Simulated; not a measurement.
**CuGe+ (triplet): geometry optimisation**

Where does this start of CuGe+ (triplet) end when it is relaxed?

Computed with an electronic-structure code, Gaussian basis. Level: UKS PBE0/def2-TZVP.

## (1) Where the work starts

2 atoms, charge 1, spin multiplicity 3.

Atoms are counted from 1 here; the program's logs count them from 0.

Bond lengths: Cu1–Ge2 2.520 Å.

Geometry (Å):

```
Cu    0.0000    0.0000    0.0000
Ge    0.0000    0.0000    2.5200
```

The start is set by covalent radii. Sticks and bond lists go by distance. No spin-orbit coupling is included.  

## (2) The run

in.yaml

```yaml
crystal:
  periodic: [false, false, false]
  atoms:
    - {symbol: Cu, position_ang: [0.000000, 0.000000, 0.000000]}
    - {symbol: Ge, position_ang: [0.000000, 0.000000, 2.520000]}
basis:
  gaussian: {orbitals: def2-TZVP}
total_charge: 1
magnetization: {spin_polarized: true, initial_magnetization: 2}
hamiltonian: {xc: pbe0}
relax: {f_tol: 0.004, max_steps: 80}
```

Command:

```
dft run in.yaml --threads 1 --pin off --events-out ev --progress --plain --max-ram 2176MiB
```

The program printed, shortened:

```text
Functional definition: PBE0
  name "PBE0"
  cite "Adamo & Barone, J. Chem. Phys. 110, 6158 (1999) doi:10.1063/1.478522"
  cite "Perdew, Burke & Ernzerhof, Phys. Rev. Lett. 77, 3865 (1996) doi:10.1103/PhysRevLett.77.3865"
  parent pbe
[...]
817 factors; integrals over basis functions are off by at most 3.2e-4 eV
[...]
mean field -101136.25361660 eV, -3716.6887677951 hartree, gradient 1.6e-5 eV, S^2 2.010278; 0 other end points of the search recorded, 0 dependent functions left out
[...]
reference -101136.25364338 eV, -3716.6887687792 hartree; 31, 29 occupied and 62, 64 virtual orbitals, 817 factors
relax step   1: F+E_penalty+E_count = -101136.25361660 eV  Δ(F+E_penalty+E_count) = +0.000e0 eV  max|allowed force component| = 3.552e-1 eV/Å  Δτ_max = 0.0000 Å  (59 SCF iters, accepted)
[...]
relax step   4: F+E_penalty+E_count = -101136.27521124 eV  Δ(F+E_penalty+E_count) = -7.292e-4 eV  max|allowed force component| = 5.722e-3 eV/Å  Δτ_max = 0.0086 Å  (40 SCF iters, accepted)
[...]
relax step   5: F+E_penalty+E_count = -101136.27521520 eV  Δ(F+E_penalty+E_count) = -3.961e-6 eV  max|allowed force component| = 4.820e-5 eV/Å  Δτ_max = 0.0007 Å  (26 SCF iters, accepted)
817 factors; integrals over basis functions are off by at most 3.7e-4 eV
[...]
mean field -101136.27521520 eV, -3716.6895615291 hartree, gradient 4.4e-5 eV, S^2 2.010085; 1 other end points of the search recorded, 0 dependent functions left out
[...]
reference -101136.27524169 eV, -3716.6895625024 hartree; 31, 29 occupied and 62, 64 virtual orbitals, 817 factors
Total energy: -101136.27524169 eV, -3716.6895625024 hartree
Atom 0 at    -0.000000    -0.000000     0.055765 Å, force     0.000000     0.000000    -0.000048 eV/Å
Atom 1 at     0.000000     0.000000     2.464235 Å, force    -0.000000    -0.000000     0.000048 eV/Å
Dipole moment:     0.000000    -0.000000    -0.282705 e Å
```

Run time: 23 s. Hardware: 1 thread of Intel Xeon 6975P-C, shared host; peak memory 0.26 GiB.

The steps of the relaxation:

| step | energy from step 1 (eV) | largest force component (eV/Å) |
| --- | --- | --- |
| 1 | 0.0000 | 0.3552 |
| 2 | -0.0149 | 0.2135 |
| 3 | -0.0209 | 0.0800 |
| 4 | -0.0216 | 0.0057 |
| 5 | -0.0216 | 0.0000 |

The bond:

| bond | before (Å) | after (Å) | change (Å) |
| --- | --- | --- | --- |
| Cu1–Ge2 | 2.520 | 2.408 | -0.112 |

Mulliken charges at the end point, from the report:

| atom | value (e) |
| --- | --- |
| Cu1 | 0.46 |
| Ge2 | 0.54 |

At the end: Bond lengths: Cu1–Ge2 2.408 Å.

## (3) What came out

```
                  quantity            value
                     steps                5
             energy gained         0.022 eV
shift from the start (rms)          0.056 Å
              total energy  -101136.2752 eV
                      ⟨S²⟩            2.010
```

The bonds of the start are those of the end. Cu1–Ge2 went from 2.520 to 2.408 Å. 
